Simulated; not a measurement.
**CH₃FOSSi: single points with varied inputs**

How do the results and run time of CH₃FOSSi respond when the settings are drawn wide?

Program: an electronic-structure code, Gaussian basis. Level of theory: the settings change from run to run. These are calculated values, not measurements.

## 1. The geometry

An earlier PBE0-D4 in a triple-zeta def2 set relaxation fixed the geometry.

8 atoms, charge 0, spin multiplicity 1.

Atoms are counted from 1 here; the program's logs count them from 0.

Bond lengths: O1–C2 1.353 Å, O1–H6 0.966 Å, C2–F3 1.366 Å, C2–Si4 1.854 Å, C2–S5 1.876 Å, Si4–S5 2.104 Å, Si4–H7 1.479 Å, Si4–H8 1.479 Å. Angles: C2–O1–H6 109.5°, O1–C2–F3 110.8°, O1–C2–Si4 121.8°, O1–C2–S5 117.5°, F3–C2–Si4 120.1°, F3–C2–S5 111.1°, Si4–C2–S5 68.7°, C2–Si4–S5 56.2°, C2–Si4–H7 118.6°, C2–Si4–H8 119.6°, S5–Si4–H7 118.2°, S5–Si4–H8 118.9°, H7–Si4–H8 113.8°, C2–S5–Si4 55.2°.

## 2. CAM-B3LYP/def2-mTZVP

Set apart from the defaults: density fitting with def2-universal-jkfit, D4 dispersion.

File in.yaml:

```yaml
crystal:
  periodic: [false, false, false]
  atoms:
    - {symbol: O, position_ang: [0.197694, 0.581231, 1.554106]}
    - {symbol: C, position_ang: [0.480812, 0.277240, 0.266241]}
    - {symbol: F, position_ang: [1.829338, 0.284244, 0.051466]}
    - {symbol: Si, position_ang: [-0.614708, -0.829534, -0.739151]}
    - {symbol: S, position_ang: [-0.419849, 1.239291, -1.069482]}
    - {symbol: H, position_ang: [0.478080, 1.486794, 1.740568]}
    - {symbol: H, position_ang: [0.011119, -1.753174, -1.709365]}
    - {symbol: H, position_ang: [-1.870386, -1.343289, -0.150284]}
basis:
  gaussian: {orbitals: def2-mTZVP, fitting: {mean_field: def2-universal-jkfit}}
hamiltonian: {xc: {name: CAM-B3LYP}, dispersion: d4}
output: {forces: true}
```

Run with:

```bash
$ dft run in.yaml --threads 2 --pin off --events-out ev --progress --plain --max-ram 4352MiB
```

The log of the run, cut to the lines that bear on the results:

```text
Functional definition: CAM-B3LYP
  name "CAM-B3LYP"
  cite "Yanai, Tew & Handy, Chem. Phys. Lett. 393, 51 (2004) doi:10.1016/j.cplett.2004.06.011"
  cite "Iikura, Tsuneda, Yanai & Hirao, J. Chem. Phys. 115, 3540 (2001) doi:10.1063/1.1383587"
  cite "Becke, Phys. Rev. A 38, 3098 (1988) doi:10.1103/PhysRevA.38.3098"
  cite "Lee, Yang & Parr, Phys. Rev. B 37, 785 (1988) doi:10.1103/PhysRevB.37.785"
  cite "Vosko, Wilk & Nusair, Can. J. Phys. 58, 1200 (1980) doi:10.1139/p80-159"
[...]
  # Exact exchange under (alpha + beta erf(omega r))/r, Becke's under what is left of 1/r.
[...]
539 factors; integrals over basis functions are off by at most 1.6e0 eV
539 factors; integrals over basis functions are off by at most 2.4e-5 eV
[...]
mean field -24563.07682987 eV, -902.6764240461 hartree, gradient 3.6e-5 eV, S^2 0.000000; 0 other end points of the search recorded, 0 dependent functions left out
[...]
reference -24563.07694765 eV, -902.6764283744 hartree; 28, 28 occupied and 87, 87 virtual orbitals, 539 factors
Total energy: -24563.24736670 eV, -902.6826911591 hartree
Atom 0 at     0.197694     0.581231     1.554106 Å, force    -0.081376    -0.143295     0.160854 eV/Å
Atom 1 at     0.480812     0.277240     0.266241 Å, force    -0.267974    -0.096083    -0.169956 eV/Å
Atom 2 at     1.829338     0.284244     0.051466 Å, force     0.362695    -0.037672    -0.034031 eV/Å
Atom 3 at    -0.614708    -0.829534    -0.739151 Å, force    -0.086443    -0.344755    -0.004554 eV/Å
Atom 4 at    -0.419849     1.239291    -1.069482 Å, force    -0.046906     0.262509    -0.106649 eV/Å
Atom 5 at     0.478080     1.486794     1.740568 Å, force     0.033458     0.204092     0.087480 eV/Å
Atom 6 at     0.011119    -1.753174    -1.709365 Å, force    -0.060151     0.099745     0.117854 eV/Å
Atom 7 at    -1.870386    -1.343289    -0.150284 Å, force     0.146697     0.055458    -0.050998 eV/Å
Dipole moment:    -0.218213    -0.174996     0.029311 e Å
```

Wall time 2.4 s (2 threads of Arm Neoverse V1, shared host).

Largest force 0.366 eV/Å, dipole 1.35 D.

## 3. rPW86-PBE/cc-pVTZ-DK

Set apart from the defaults: coordinates scaled by 0.92, high accuracy.

File in.yaml:

```yaml
crystal:
  periodic: [false, false, false]
  atoms:
    - {symbol: O, position_ang: [0.181878, 0.534732, 1.429778]}
    - {symbol: C, position_ang: [0.442347, 0.255060, 0.244942]}
    - {symbol: F, position_ang: [1.682991, 0.261505, 0.047348]}
    - {symbol: Si, position_ang: [-0.565532, -0.763172, -0.680019]}
    - {symbol: S, position_ang: [-0.386261, 1.140148, -0.983924]}
    - {symbol: H, position_ang: [0.439834, 1.367850, 1.601323]}
    - {symbol: H, position_ang: [0.010230, -1.612920, -1.572616]}
    - {symbol: H, position_ang: [-1.720755, -1.235826, -0.138261]}
basis:
  gaussian: {orbitals: cc-pVTZ-DK}
hamiltonian: {xc: {name: rPW86-PBE}}
accuracy: high
output: {forces: true}
```

Launched as before.

The log of the run, cut to the lines that bear on the results:

```text
Functional definition: rPW86-PBE
  name "rPW86-PBE"
  cite "Murray, Lee & Langreth, J. Chem. Theory Comput. 5, 2754 (2009) doi:10.1021/ct900365q"
  cite "Perdew, Burke & Ernzerhof, Phys. Rev. Lett. 77, 3865 (1996) doi:10.1103/PhysRevLett.77.3865"
  parent pbe
[...]
3515 factors; integrals over basis functions are off by at most 3.3e-9 eV
[...]
mean field -24641.70331035 eV, -905.5658939089 hartree, gradient 8.6e-8 eV, S^2 0.000000; 0 other end points of the search recorded, 0 dependent functions left out
[...]
reference -24641.70332237 eV, -905.5658943506 hartree; 28, 28 occupied and 172, 172 virtual orbitals, 3515 factors
Total energy: -24641.70332237 eV, -905.5658943506 hartree
Relativity: scalar
Atom 0 at     0.181878     0.534732     1.429778 Å, force    -3.396409    -3.002332     6.829471 eV/Å
Atom 1 at     0.442347     0.255060     0.244942 Å, force    -0.953910    -1.175633    -1.204955 eV/Å
Atom 2 at     1.682991     0.261505     0.047348 Å, force     8.037742    -0.176327    -1.409328 eV/Å
Atom 3 at    -0.565532    -0.763172    -0.680019 Å, force    -2.005587    -4.057670    -1.170091 eV/Å
Atom 4 at    -0.386261     1.140148    -0.983924 Å, force    -1.798909     6.278821    -3.781773 eV/Å
Atom 5 at     0.439834     1.367850     1.601323 Å, force     1.437683     5.159228     1.552048 eV/Å
Atom 6 at     0.010230    -1.612920    -1.572616 Å, force     1.213136    -1.917896    -1.950371 eV/Å
Atom 7 at    -1.720755    -1.235826    -0.138261 Å, force    -2.533747    -1.108191     1.134998 eV/Å
Dipole moment:    -0.055311    -0.026634     0.099254 e Å
```

It took 33 s on 2 threads of Arm Neoverse V1, shared host; peak memory 1.1 GiB.

Largest force 8.197 eV/Å, dipole 0.56 D.

## 4. B3LYP5/aug-cc-pVDZ

Options: charge +1, multiplicity 2, a grid of angular degree 23.

File in.yaml:

```yaml
crystal:
  periodic: [false, false, false]
  atoms:
    - {symbol: O, position_ang: [0.197694, 0.581231, 1.554106]}
    - {symbol: C, position_ang: [0.480812, 0.277240, 0.266241]}
    - {symbol: F, position_ang: [1.829338, 0.284244, 0.051466]}
    - {symbol: Si, position_ang: [-0.614708, -0.829534, -0.739151]}
    - {symbol: S, position_ang: [-0.419849, 1.239291, -1.069482]}
    - {symbol: H, position_ang: [0.478080, 1.486794, 1.740568]}
    - {symbol: H, position_ang: [0.011119, -1.753174, -1.709365]}
    - {symbol: H, position_ang: [-1.870386, -1.343289, -0.150284]}
basis:
  gaussian: {orbitals: aug-cc-pVDZ, final_grid: {core_spheres: 8, valence_spheres: 7, degree: 23}}
total_charge: 1
magnetization: {spin_polarized: true, initial_magnetization: 1}
hamiltonian: {xc: {name: B3LYP5}}
```

Same command.

The log of the run, cut to the lines that bear on the results:

```text
Functional definition: B3LYP5
  name "B3LYP5"
  cite "Stephens, Devlin, Chabalowski & Frisch, J. Phys. Chem. 98, 11623 (1994) doi:10.1021/j100096a001"
  cite "Becke, Phys. Rev. A 38, 3098 (1988) doi:10.1103/PhysRevA.38.3098"
  cite "Lee, Yang & Parr, Phys. Rev. B 37, 785 (1988) doi:10.1103/PhysRevB.37.785"
  cite "Vosko, Wilk & Nusair, Can. J. Phys. 58, 1200 (1980) doi:10.1139/p80-159"
[...]
1456 factors; their error is unknown
[...]
mean field -24548.64630590 eV, -902.1461120719 hartree, gradient 3.7e-6 eV, S^2 0.754537; 3 other end points of the search recorded, 0 dependent functions left out
reference -24548.64661702 eV, -902.1461235053 hartree; 28, 27 occupied and 122, 123 virtual orbitals, 1456 factors
Total energy: -24548.64661702 eV, -902.1461235053 hartree
```

Run time: 14 s. Hardware: 2 threads of Arm Neoverse V1, shared host; peak memory 0.57 GiB.

⟨S²⟩ 0.755.

## 5. wPBEh/cc-pVTZ-DK

This run has multiplicity 3, density fitting with cc-pVTZ-jkfit, a grid of angular degree 11.

in.yaml: that of step 4 with these lines changed.

```diff
@@ -12,5 +12,4 @@
 basis:
-  gaussian: {orbitals: aug-cc-pVDZ, final_grid: {core_spheres: 8, valence_spheres: 7, degree: 23}}
-total_charge: 1
-magnetization: {spin_polarized: true, initial_magnetization: 1}
-hamiltonian: {xc: {name: B3LYP5}}
+  gaussian: {orbitals: cc-pVTZ-DK, fitting: {mean_field: cc-pVTZ-jkfit}, final_grid: {core_spheres: 5, valence_spheres: 4, degree: 11}}
+magnetization: {spin_polarized: true, initial_magnetization: 2}
+hamiltonian: {xc: {name: wPBEh}}
```

Launched as before.

The log of the run, cut to the lines that bear on the results:

```text
Functional definition: wPBEh
  name "wPBEh"
  cite "Heyd, Scuseria & Ernzerhof, J. Chem. Phys. 118, 8207 (2003) doi:10.1063/1.1564060"
  cite "Krukau, Vydrov, Izmaylov & Scuseria, J. Chem. Phys. 125, 224106 (2006) doi:10.1063/1.2404663"
  cite "Heyd & Scuseria, J. Chem. Phys. 120, 7274 (2004) doi:10.1063/1.1668634"
  cite "Ernzerhof & Perdew, J. Chem. Phys. 109, 3313 (1998) doi:10.1063/1.476928"
  cite "Perdew, Burke & Ernzerhof, Phys. Rev. Lett. 77, 3865 (1996) doi:10.1103/PhysRevLett.77.3865"
  parent pbe
[...]
569 factors; integrals over basis functions are off by at most 8.4e-1 eV
569 factors; integrals over basis functions are off by at most 1.8e-7 eV
[...]
mean field -24599.17714834 eV, -904.0030862805 hartree, gradient 1.1e-5 eV, S^2 2.008888; 8 other end points of the search recorded, 0 dependent functions left out
reference -24599.17719690 eV, -904.0030880649 hartree; 29, 27 occupied and 171, 173 virtual orbitals, 569 factors
Total energy: -24599.17719690 eV, -904.0030880649 hartree
Relativity: scalar
```

Run time: 25 s. Hardware: 2 threads of Arm Neoverse V1, shared host; peak memory 0.67 GiB.

⟨S²⟩ 2.009.

## 6. RPBE/cc-pVTZ-DK

Options: D4 dispersion, the search for lower states set to off.

in.yaml: that of step 5 with these lines changed.

```diff
@@ -12,4 +12,4 @@
 basis:
-  gaussian: {orbitals: cc-pVTZ-DK, fitting: {mean_field: cc-pVTZ-jkfit}, final_grid: {core_spheres: 5, valence_spheres: 4, degree: 11}}
-magnetization: {spin_polarized: true, initial_magnetization: 2}
-hamiltonian: {xc: {name: wPBEh}}
+  gaussian: {orbitals: cc-pVTZ-DK}
+hamiltonian: {xc: {name: RPBE}, dispersion: d4}
+scf: {lower_state_search: off}
```

The command is unchanged.

The log of the run, cut to the lines that bear on the results:

```text
Functional definition: RPBE
  name "RPBE"
  cite "Hammer, Hansen & Nørskov, Phys. Rev. B 59, 7413 (1999) doi:10.1103/PhysRevB.59.7413"
  cite "Perdew, Burke & Ernzerhof, Phys. Rev. Lett. 77, 3865 (1996) doi:10.1103/PhysRevLett.77.3865"
[...]
1197 factors; their error is unknown
[...]
mean field -24613.73281864 eV, -904.5379972976 hartree, gradient 4.7e-6 eV, S^2 0.000000; 0 other end points of the search recorded, 0 dependent functions left out
reference -24613.73285425 eV, -904.5379986062 hartree; 28, 28 occupied and 172, 172 virtual orbitals, 1197 factors
Total energy: -24614.45882184 eV, -904.5646774231 hartree
Relativity: scalar
Checks for a lower state left out: stability, starts, cluster_reference, orbital_swaps, neighbouring_geometries, increment
```

Run time: 1.9 s. Hardware: 2 threads of Arm Neoverse V1, shared host.

## 7. HSE06/6-31G*

This run has multiplicity 3, atoms shaken by 0.15 Å.

File in.yaml:

```yaml
crystal:
  periodic: [false, false, false]
  atoms:
    - {symbol: O, position_ang: [0.252318, 0.489362, 1.403788]}
    - {symbol: C, position_ang: [0.110527, 0.279655, 0.202599]}
    - {symbol: F, position_ang: [2.039538, 0.131959, -0.071628]}
    - {symbol: Si, position_ang: [-0.734458, -0.571914, -0.885492]}
    - {symbol: S, position_ang: [-0.477270, 1.149696, -1.005794]}
    - {symbol: H, position_ang: [0.232889, 1.462456, 1.791182]}
    - {symbol: H, position_ang: [0.084547, -1.897428, -1.511358]}
    - {symbol: H, position_ang: [-1.948991, -1.567863, -0.249655]}
basis:
  gaussian: {orbitals: "6-31G*"}
magnetization: {spin_polarized: true, initial_magnetization: 2}
hamiltonian: {xc: {name: HSE06}}
```

The command is unchanged.

The log of the run, cut to the lines that bear on the results:

```text
Functional definition: HSE06
  name "HSE06"
  cite "Heyd, Scuseria & Ernzerhof, J. Chem. Phys. 118, 8207 (2003) doi:10.1063/1.1564060"
  cite "Krukau, Vydrov, Izmaylov & Scuseria, J. Chem. Phys. 125, 224106 (2006) doi:10.1063/1.2404663"
  cite "Heyd & Scuseria, J. Chem. Phys. 120, 7274 (2004) doi:10.1063/1.1668634"
  cite "Ernzerhof & Perdew, J. Chem. Phys. 109, 3313 (1998) doi:10.1063/1.476928"
  cite "Perdew, Burke & Ernzerhof, Phys. Rev. Lett. 77, 3865 (1996) doi:10.1103/PhysRevLett.77.3865"
  parent pbe
[...]
  # The whole range is PBE's own exchange, as in plane waves. The composition of these papers is wPBEh.
[...]
824 factors; integrals over basis functions are off by at most 1.0e-3 eV
95 factors; integrals over basis functions are off by at most 3.6e-7 eV
[...]
mean field -24537.26399318 eV, -901.7278197943 hartree, gradient 1.2e-5 eV, S^2 2.006662; 5 other end points of the search recorded, 0 dependent functions left out
reference -24537.26402278 eV, -901.7278208824 hartree; 29, 27 occupied and 60, 62 virtual orbitals, 824 factors
Total energy: -24537.26402278 eV, -901.7278208824 hartree
```

Run time: 9.5 s. Hardware: 2 threads of Arm Neoverse V1, shared host; peak memory 0.27 GiB.

⟨S²⟩ 2.007.

## 8. RPA/cc-pVTZ

Options: the search for lower states set to full.

File in.yaml:

```yaml
crystal:
  periodic: [false, false, false]
  atoms:
    - {symbol: O, position_ang: [0.197694, 0.581231, 1.554106]}
    - {symbol: C, position_ang: [0.480812, 0.277240, 0.266241]}
    - {symbol: F, position_ang: [1.829338, 0.284244, 0.051466]}
    - {symbol: Si, position_ang: [-0.614708, -0.829534, -0.739151]}
    - {symbol: S, position_ang: [-0.419849, 1.239291, -1.069482]}
    - {symbol: H, position_ang: [0.478080, 1.486794, 1.740568]}
    - {symbol: H, position_ang: [0.011119, -1.753174, -1.709365]}
    - {symbol: H, position_ang: [-1.870386, -1.343289, -0.150284]}
basis:
  gaussian: {orbitals: cc-pVTZ}
hamiltonian: {xc: {name: PBE0}}
correlation: {method: rpa}
scf: {lower_state_search: full}
```

Same command.

The log of the run, cut to the lines that bear on the results:

```text
Functional definition: PBE0
  name "PBE0"
  cite "Adamo & Barone, J. Chem. Phys. 110, 6158 (1999) doi:10.1063/1.478522"
  cite "Perdew, Burke & Ernzerhof, Phys. Rev. Lett. 77, 3865 (1996) doi:10.1103/PhysRevLett.77.3865"
  parent pbe
[...]
1194 factors; integrals over basis functions are off by at most 8.6e-4 eV
[...]
mean field -24552.23585064 eV, -902.2780254079 hartree, gradient 6.1e-6 eV, S^2 0.000000; 0 other end points of the search recorded, 0 dependent functions left out
13 core orbitals not correlated: weight in the atoms' cores, before any rotation towards them, 1.000 or more for the frozen orbitals, at most 0.000 for the correlated occupied ones
reference -24502.00585595 eV, -900.4321071500 hartree; 15, 15 occupied and 172, 172 virtual orbitals, 1194 factors
Total energy: -24539.14304149 eV, -901.7968735462 hartree
```

Run time: 8 s. Hardware: 2 threads of Arm Neoverse V1, shared host; peak memory 0.47 GiB.

## 9. revPBE/aug-pcseg-2

Options: multiplicity 3, restricted open-shell orbitals, D3(BJ) dispersion, relativity set to none.

in.yaml: that of step 8 with these lines changed.

```diff
@@ -12,5 +12,5 @@
 basis:
-  gaussian: {orbitals: cc-pVTZ}
-hamiltonian: {xc: {name: PBE0}}
-correlation: {method: rpa}
-scf: {lower_state_search: full}
+  gaussian: {orbitals: aug-pcseg-2}
+magnetization: {spin_polarized: false, initial_magnetization: 2}
+hamiltonian: {xc: {name: revPBE}, dispersion: d3bj, pseudopotentials: {relativity: none}}
+output: {forces: true}
```

The command is unchanged.

The log of the run, cut to the lines that bear on the results:

```text
Functional definition: revPBE
  name "revPBE"
  cite "Zhang & Yang, Phys. Rev. Lett. 80, 890 (1998) doi:10.1103/PhysRevLett.80.890"
  cite "Perdew, Burke & Ernzerhof, Phys. Rev. Lett. 77, 3865 (1996) doi:10.1103/PhysRevLett.77.3865"
[...]
1437 factors; their error is unknown
[...]
mean field -24555.77405900 eV, -902.4080521669 hartree, gradient 1.2e-5 eV, S^2 2.000000; 12 other end points of the search recorded, 0 dependent functions left out
[...]
reference -24555.77419312 eV, -902.4080570957 hartree; 29, 27 occupied and 278, 280 virtual orbitals, 1437 factors
Total energy: -24556.23879185 eV, -902.4251307838 hartree
Atom 0 at     0.197694     0.581231     1.554106 Å, force    -0.816195    -0.239043    -0.416126 eV/Å
Atom 1 at     0.480812     0.277240     0.266241 Å, force     0.769966    -0.562737     0.823877 eV/Å
Atom 2 at     1.829338     0.284244     0.051466 Å, force     0.645146    -0.090625    -0.297789 eV/Å
Atom 3 at    -0.614708    -0.829534    -0.739151 Å, force    -1.530761    -3.716916    -0.698596 eV/Å
Atom 4 at    -0.419849     1.239291    -1.069482 Å, force     0.018199     4.270266    -0.261781 eV/Å
Atom 5 at     0.478080     1.486794     1.740568 Å, force     0.401725     0.912870     0.321316 eV/Å
Atom 6 at     0.011119    -1.753174    -1.709365 Å, force     0.577622    -0.335016     0.175944 eV/Å
Atom 7 at    -1.870386    -1.343289    -0.150284 Å, force    -0.065702    -0.238800     0.353155 eV/Å
Dipole moment:    -0.035741     0.240741     0.014451 e Å
```

Wall time 1.8 min (2 threads of Arm Neoverse V1, shared host); peak memory 1.5 GiB.

Largest force 4.278 eV/Å, dipole 1.17 D.

## 10. BHLYP/aug-cc-pVTZ

Set apart from the defaults: D4 dispersion, high accuracy.

in.yaml: that of step 9 with these lines changed.

```diff
@@ -12,5 +12,5 @@
 basis:
-  gaussian: {orbitals: aug-pcseg-2}
-magnetization: {spin_polarized: false, initial_magnetization: 2}
-hamiltonian: {xc: {name: revPBE}, dispersion: d3bj, pseudopotentials: {relativity: none}}
+  gaussian: {orbitals: aug-cc-pVTZ}
+hamiltonian: {xc: {name: BHLYP}, dispersion: d4}
+accuracy: high
 output: {forces: true}
```

Same command.

The log of the run, cut to the lines that bear on the results:

```text
Functional definition: BHLYP
  name "BHLYP"
  cite "Becke, J. Chem. Phys. 98, 1372 (1993) doi:10.1063/1.464304"
  cite "Becke, Phys. Rev. A 38, 3098 (1988) doi:10.1103/PhysRevA.38.3098"
  cite "Lee, Yang & Parr, Phys. Rev. B 37, 785 (1988) doi:10.1103/PhysRevB.37.785"
[...]
4732 factors; integrals over basis functions are off by at most 3.4e-9 eV
[...]
mean field -24562.54002753 eV, -902.6566969241 hartree, gradient 2.6e-8 eV, S^2 0.000000; 0 other end points of the search recorded, 0 dependent functions left out
[...]
reference -24562.54005979 eV, -902.6566981098 hartree; 28, 28 occupied and 279, 279 virtual orbitals, 4732 factors
Total energy: -24562.79724434 eV, -902.6661494675 hartree
Atom 0 at     0.197694     0.581231     1.554106 Å, force     0.297164     0.553084    -0.165508 eV/Å
Atom 1 at     0.480812     0.277240     0.266241 Å, force     0.085827    -0.121218    -0.014905 eV/Å
Atom 2 at     1.829338     0.284244     0.051466 Å, force    -0.347062     0.012055     0.095432 eV/Å
Atom 3 at    -0.614708    -0.829534    -0.739151 Å, force    -0.007299    -0.246710     0.013629 eV/Å
Atom 4 at    -0.419849     1.239291    -1.069482 Å, force     0.043033     0.092495     0.040953 eV/Å
Atom 5 at     0.478080     1.486794     1.740568 Å, force    -0.180192    -0.518146    -0.039934 eV/Å
Atom 6 at     0.011119    -1.753174    -1.709365 Å, force    -0.111286     0.147875     0.165433 eV/Å
Atom 7 at    -1.870386    -1.343289    -0.150284 Å, force     0.219814     0.080565    -0.095101 eV/Å
Dipole moment:    -0.225452    -0.159054     0.013068 e Å
```

Run time: 74 s. Hardware: 2 threads of Arm Neoverse V1, shared host; peak memory 3 GiB.

Largest force 0.649 eV/Å, dipole 1.33 D.

## 11. All runs side by side

| level | charge | multiplicity | geometry | functions | energy (eV) | time |
| --- | --- | --- | --- | --- | --- | --- |
| CAM-B3LYP/def2-mTZVP | 0 | 1 | relaxed | 115 | -24563.247 | 2.4 s |
| rPW86-PBE/cc-pVTZ-DK | 0 | 1 | scaled | 200 | -24641.703 | 33 s |
| B3LYP5/aug-cc-pVDZ | 1 | 2 | relaxed | 150 | -24548.647 | 14 s |
| wPBEh/cc-pVTZ-DK | 0 | 3 | relaxed | 200 | -24599.177 | 25 s |
| RPBE/cc-pVTZ-DK | 0 | 1 | relaxed | 200 | -24614.459 | 1.9 s |
| HSE06/6-31G* | 0 | 3 | shaken | 89 | -24537.264 | 9.5 s |
| RPA/cc-pVTZ | 0 | 1 | relaxed | 200 | -24539.143 | 8 s |
| revPBE/aug-pcseg-2 | 0 | 3 | relaxed | 307 | -24556.239 | 1.8 min |
| BHLYP/aug-cc-pVTZ | 0 | 1 | relaxed | 307 | -24562.797 | 74 s |

## 12. Summary of results

```
                                         quantity                        value
                                             runs                            9
                                         quickest       RPBE/cc-pVTZ-DK, 1.9 s
                                          slowest  revPBE/aug-pcseg-2, 1.8 min
spread of total energies, same state and geometry                      75.3 eV
                  dipole, same state and geometry               1.33 to 1.35 D
```

revPBE/aug-pcseg-2 took 58 times as long as RPBE/cc-pVTZ-DK. The jobs differ in tasks and options as well as level. Some of these runs are scalar-relativistic and others not, which shifts the totals of all-electron atoms past neon by eV; core potentials, where a basis has them, take the core out of the total altogether. At the PBE0-D4/def2-TZVP geometry and in the same state, runs without warnings or point charges leave forces up to 0.65 eV/Å (BHLYP/aug-cc-pVTZ), against 8.2 eV/Å where the atoms were moved.
